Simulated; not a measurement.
# Be12Pd: one candidate structure

Aim: relax Be12Pd from this start, structure listed in a database for this formula (I4/mmm, No. 139), and see where it ends.

Program: an electronic-structure code. Level of theory: DFT PBE, scalar-relativistic, plane waves, PAW. These are calculated values, not measurements.

### Step 1. The system as given

Symmetry: I4/mmm, No. 139, tetragonal system. Conventional cell: a = 7.273 Å, b = 7.273 Å, c = 4.182 Å, α = 90.00°, β = 90.00°, γ = 90.00°. Around Be (site symmetry 2/m) lie 10 Be at 2.09 to 2.22 Å. Be (site symmetry m2m) has 13 Be at 2.21 to 2.61 Å and 1 Pd at 2.53 Å as nearest neighbours. Be (site symmetry m2m) is surrounded by 10 Be at 2.11 to 2.32 Å. Pd (site symmetry 4/mmm) has 20 Be at 2.53 to 2.78 Å as nearest neighbours.

As a file:

```cif
data_structure
_symmetry_space_group_name_H-M 'I4/mmm'
_symmetry_Int_Tables_number 139
_cell_length_a 7.2732
_cell_length_b 7.2732
_cell_length_c 4.1822
_cell_angle_alpha 90.000
_cell_angle_beta 90.000
_cell_angle_gamma 90.000
_cell_volume 221.23
loop_
_atom_site_label
_atom_site_type_symbol
_atom_site_symmetry_multiplicity
_atom_site_Wyckoff_symbol
_atom_site_fract_x
_atom_site_fract_y
_atom_site_fract_z
_atom_site_occupancy
Be1 Be 8 f 0.75000 0.75000 0.25000 1
Be2 Be 8 i 0.00000 0.65176 0.00000 1
Be3 Be 8 j 0.00000 0.22552 0.50000 1
Pd1 Pd 2 a 0.00000 0.00000 0.00000 1
```

### Step 2. Probe: one point at the start

The input, input.yaml:

```yaml
crystal:
  lattice:
    - [-3.636577, 3.636577, 2.091104]
    - [3.636577, -3.636577, 2.091104]
    - [3.636577, 3.636577, -2.091104]
  atoms:
    - { symbol: Be, position: [0.0, 0.0, 0.5] }
    - { symbol: Be, position: [0.5, 0.0, 0.0] }
    - { symbol: Be, position: [0.0, 0.5, 0.0] }
    - { symbol: Be, position: [0.5, 0.5, 0.5] }
    - { symbol: Be, position: [0.651763, 0.0, 0.651763] }
    - { symbol: Be, position: [0.0, 0.651763, 0.651763] }
    - { symbol: Be, position: [0.0, 0.348237, 0.348237] }
    - { symbol: Be, position: [0.348237, 0.0, 0.348237] }
    - { symbol: Be, position: [0.725524, 0.5, 0.225524] }
    - { symbol: Be, position: [0.5, 0.725524, 0.225524] }
    - { symbol: Be, position: [0.5, 0.274476, 0.774476] }
    - { symbol: Be, position: [0.274476, 0.5, 0.774476] }
    - { symbol: Pd, position: [0.0, 0.0, 0.0] }
basis:
  ecutwfc: 420
kpoints:
  mp_grid: { grid: [6, 6, 6] }
hamiltonian:
  xc: pbe
scf:
  occupations: { method: gaussian, width: 0.1 }
  lower_state_search: "off"
output:
  forces: true
  stress: true
  eigenvalues: true
```

Launch:

```console
> dft run input.yaml --threads 1 --pin off --max-ram 2560MiB --backend cpu --events-out ev --progress --plain --runs-dir out
```

Standard output:

```text
Warning: RAYON_NUM_THREADS=1 ignored (pool sized by the plan → 1); use --threads N
Engine: dft, aarch64-unknown-linux-gnu
Pseudopotentials: kind: paw
Pseudopotential: Be, paw, valence charge 2, recommended cutoff 420 eV (normal), Be.paw
Pseudopotential: Pd, paw, valence charge 18, recommended cutoff 420 eV (normal), Pd.paw
Functional definition: PBE
  parameter kappa = 0.804
  parameter beta = 0.06672455060314922
  exchange = pbe_x(kappa = kappa, mu = beta*pi^2/3)
  correlation = pbe_c(beta = beta)
Crystal: 13 atoms, lattice volume = 110.617 Å³
Basis set: ecut = 420 eV, 2111 PW (Γ), exchange–correlation on 80×80×80 points (8 copies of the dense FFT grid, shifted against one another)
Bands: 34, of which v1, the nominal top of the filled ones, is band 21 counted from 1 (20 counted from 0)
Symmetry: 16 space group operations
Space group: I4/mmm (ITA 139), of the structure as read, at distance tolerance 4.8e-5 Å
k-points: 30 of 216
Non-local potential: Be, projectors of the file, l = 0: 2, l = 1: 2, l = 2: 1
Non-local potential: Pd, projectors of the file, l = 0: 2, l = 1: 2, l = 2: 2, l = 3: 1
PAW form: soft (Blöchl's): semilocal exchange-correlation on the pseudo side does not see the compensation charge
PAW one-centre angular grid: Be, 110 points (default); XC on 64 Gauss nodes
PAW one-centre angular grid: Pd, 590 points (default); XC on 64 Gauss nodes
Initial density: superposition of atomic densities (neutral atoms: chi_scale 0, normalization atom), corrected by the library's trained network
Initial wavefunctions: pseudopotential atomic-orbital guess
Functional: x = pbe(κ = 0.804, μ = 0.2195149727645171), c = pbe(β = 0.06672455060314922)
SCF iter   1: F=—  HF=-8086.851167 eV  |F-HF|=—  |Δ(HF+E_count)|=         —  Δρ=7.29e-3  dr2=1.14e-1  ethr=1.77e-3  ⟨swp⟩=7.9  Hψ=6010  notcnv=0  defer=26
preconditioner: auto → Kerker (q_TF=auto, 2.322 Å⁻¹)  [metal: Δε(μ)=0.052 eV  Ē_g=8.908 eV  σ=0.100 eV  W_gap=0.28  n_scr=16 (ndim 8)  ℏωp=20.6 eV  f_vac=0.000  D(μ)=2.28/eV (n_scr^D=16)]
SCF iter   2: F=—  HF=-8086.837281 eV  |F-HF|=—  |Δ(HF+E_count)|=   1.39e-2  Δρ=3.74e-3  dr2=3.68e-2  ethr=2.72e-4  ⟨swp⟩=1.0  Hψ=1260  notcnv=0  defer=35
SCF iter   3: F=—  HF=-8086.829467 eV  |F-HF|=—  |Δ(HF+E_count)|=   7.81e-3  Δρ=7.31e-4  dr2=1.85e-3  ethr=8.75e-5  ⟨swp⟩=1.8  Hψ=1047  notcnv=0  defer=35
SCF iter   4: F=—  HF=-8086.829062 eV  |F-HF|=—  |Δ(HF+E_count)|=   4.05e-4  Δρ=1.75e-4  dr2=3.89e-5  ethr=4.40e-6  ⟨swp⟩=2.2  Hψ=1123  notcnv=0  defer=35
SCF iter   5: F=—  HF=-8086.828784 eV  |F-HF|=—  |Δ(HF+E_count)|=   2.79e-4  Δρ=2.70e-5  dr2=1.04e-6  ethr=9.25e-8  ⟨swp⟩=2.1  Hψ=1289  notcnv=0  defer=35
SCF iter   6: F=-8086.828783 eV  HF=-8086.828783 eV  |F-HF|=1.07e-9  |Δ(HF+E_count)|=   2.11e-7  Δρ=2.38e-6  dr2=5.03e-9  ethr=2.38e-10  ⟨swp⟩=9.3  Hψ=4612  notcnv=0
SCF 1 converged in 6 iterations: F = -8086.828783 eV  dr2 = 5.03e-9
SCF converged after 6 iterations
Free energy (F): -8086.828783 eV
Harris-Foulkes:  -8086.828783 eV  (|F-HF|=1.07e-9)
Internal energy: -8086.816244 eV  (E = F + TS)
E sigma→0 (E₀):  -8086.822514 eV
Entropy (-TS):   -0.012539 eV (-0.965 meV/atom)
Fermi energy:    9.807046 eV
--- Per-component energies (eV) ---
  E_band       = -235.114817
  E_kinetic    = 762.595569
  E_local      = -3332.060315  (includes V_loc(G=0)·N_el)
  E_nonlocal   = 270.016943
  E_hartree    = 1435.401552
  E_xc         = -406.248470
  E_vxc        = -461.577847  (∫ρ·V_xc dr)
  E_paw        = -4464.195974  (= ΣΔE_a)
  E_vpaw       = -344.893135  (= ΣTr[D̂ρ^β])
  E_aug_tail   = 0.000209  (compensation charges beyond the density's cutoff)
  E_ewald      = -2352.325758
  E_smearing   = -0.012539  (= −TS)
  E_closure    = -0.000000  (closes the sum)
  Σ components = -8086.828783   (vs F -8086.828783, Δ=0.00e0)
--- Forces (eV/Å), atoms counted from 1 ---
  atom   1  Be     0.00000000     0.00000000     0.00000000
  atom   2  Be    -0.00000000    -0.00000000     0.00000000
  atom   3  Be     0.00000000     0.00000000     0.00000000
  atom   4  Be     0.00000000     0.00000000     0.00000000
  atom   5  Be     0.00000000    -0.00007566     0.00000000
  atom   6  Be    -0.00007566     0.00000000    -0.00000000
  atom   7  Be     0.00007566     0.00000000     0.00000000
  atom   8  Be     0.00000000     0.00007566    -0.00000000
  atom   9  Be     0.00000000     0.00293501     0.00000000
  atom  10  Be     0.00293501     0.00000000     0.00000000
  atom  11  Be    -0.00293501     0.00000000     0.00000000
  atom  12  Be     0.00000000    -0.00293501     0.00000000
  atom  13  Pd    -0.00000000     0.00000000     0.00000000
  max |Σ_I F_I| component: 4.34e-19 eV/Å
--- Stress (GPa, compression-positive) ---
       -0.174301      -0.000000       0.000000
       -0.000000      -0.174301       0.000000
        0.000000       0.000000       0.062308
  P = ⅓ Tr σ = -0.0954 GPa (-0.954 kbar)
--- Band table (eV; the first three rows and the last of 30) ---
  k-point 0: bands = ["-76.0832", "-41.7884", "-41.7859", "-41.7859", "-1.2362", "2.0810", "3.1410", "3.1410", "3.3921", "4.8839", "4.9421", "4.9421", "5.1589", "5.7815", "5.7815", "5.9499", "6.4036", "6.4036", "6.6152", "7.7121", "8.7822", "9.3129", "9.3129", "10.9556", "12.4483", "12.8991", "14.6205", "15.4061", "15.4539", "15.7964", "15.8574", "15.8574", "17.2991", "18.0802"]
  k-point 1: bands = ["-76.0832", "-41.7884", "-41.7859", "-41.7859", "-1.1147", "1.5789", "2.8317", "3.1697", "4.2193", "4.7562", "4.7624", "4.9829", "5.0227", "5.7096", "5.8339", "6.1867", "6.2508", "6.3591", "7.0808", "7.3482", "9.0059", "9.2688", "9.8823", "11.2875", "12.6496", "13.0813", "14.0350", "14.1669", "15.1501", "15.5105", "15.9964", "16.4051", "16.8893", "17.7516"]
  k-point 2: bands = ["-76.0832", "-41.7884", "-41.7859", "-41.7858", "-0.7543", "0.6603", "3.1001", "3.2364", "4.2008", "4.5161", "4.5362", "4.8139", "5.0798", "5.8932", "5.9506", "6.2503", "6.6353", "6.7567", "6.8561", "7.5615", "9.1519", "9.4833", "10.9574", "11.2407", "13.0553", "13.1528", "13.5553", "14.0191", "14.4747", "14.5641", "15.5123", "15.5886", "16.7024", "16.7972"]
  k-point 29: bands = ["-76.0832", "-41.7884", "-41.7858", "-41.7858", "0.6150", "0.8337", "0.8337", "1.4415", "4.2753", "4.8506", "4.9417", "5.0017", "5.0017", "5.2831", "5.8430", "6.4740", "6.8050", "9.3207", "9.3207", "9.9641", "9.9641", "10.4792", "10.6266", "10.7536", "11.9331", "11.9331", "12.1545", "12.8326", "13.5084", "13.5271", "13.5271", "14.3299", "15.2266", "15.2266"]
```

Run time: 7.5 s. Hardware: 1 thread of Arm Neoverse V1, shared host; peak memory 0.4 GiB.

Read-out: pressure -0.1 GPa, largest force 0.00 eV/Å, gap on this mesh none (metal). The gap decides the next run's mesh: 10×10×10 points.

(Part 1 of 2 ends here.)
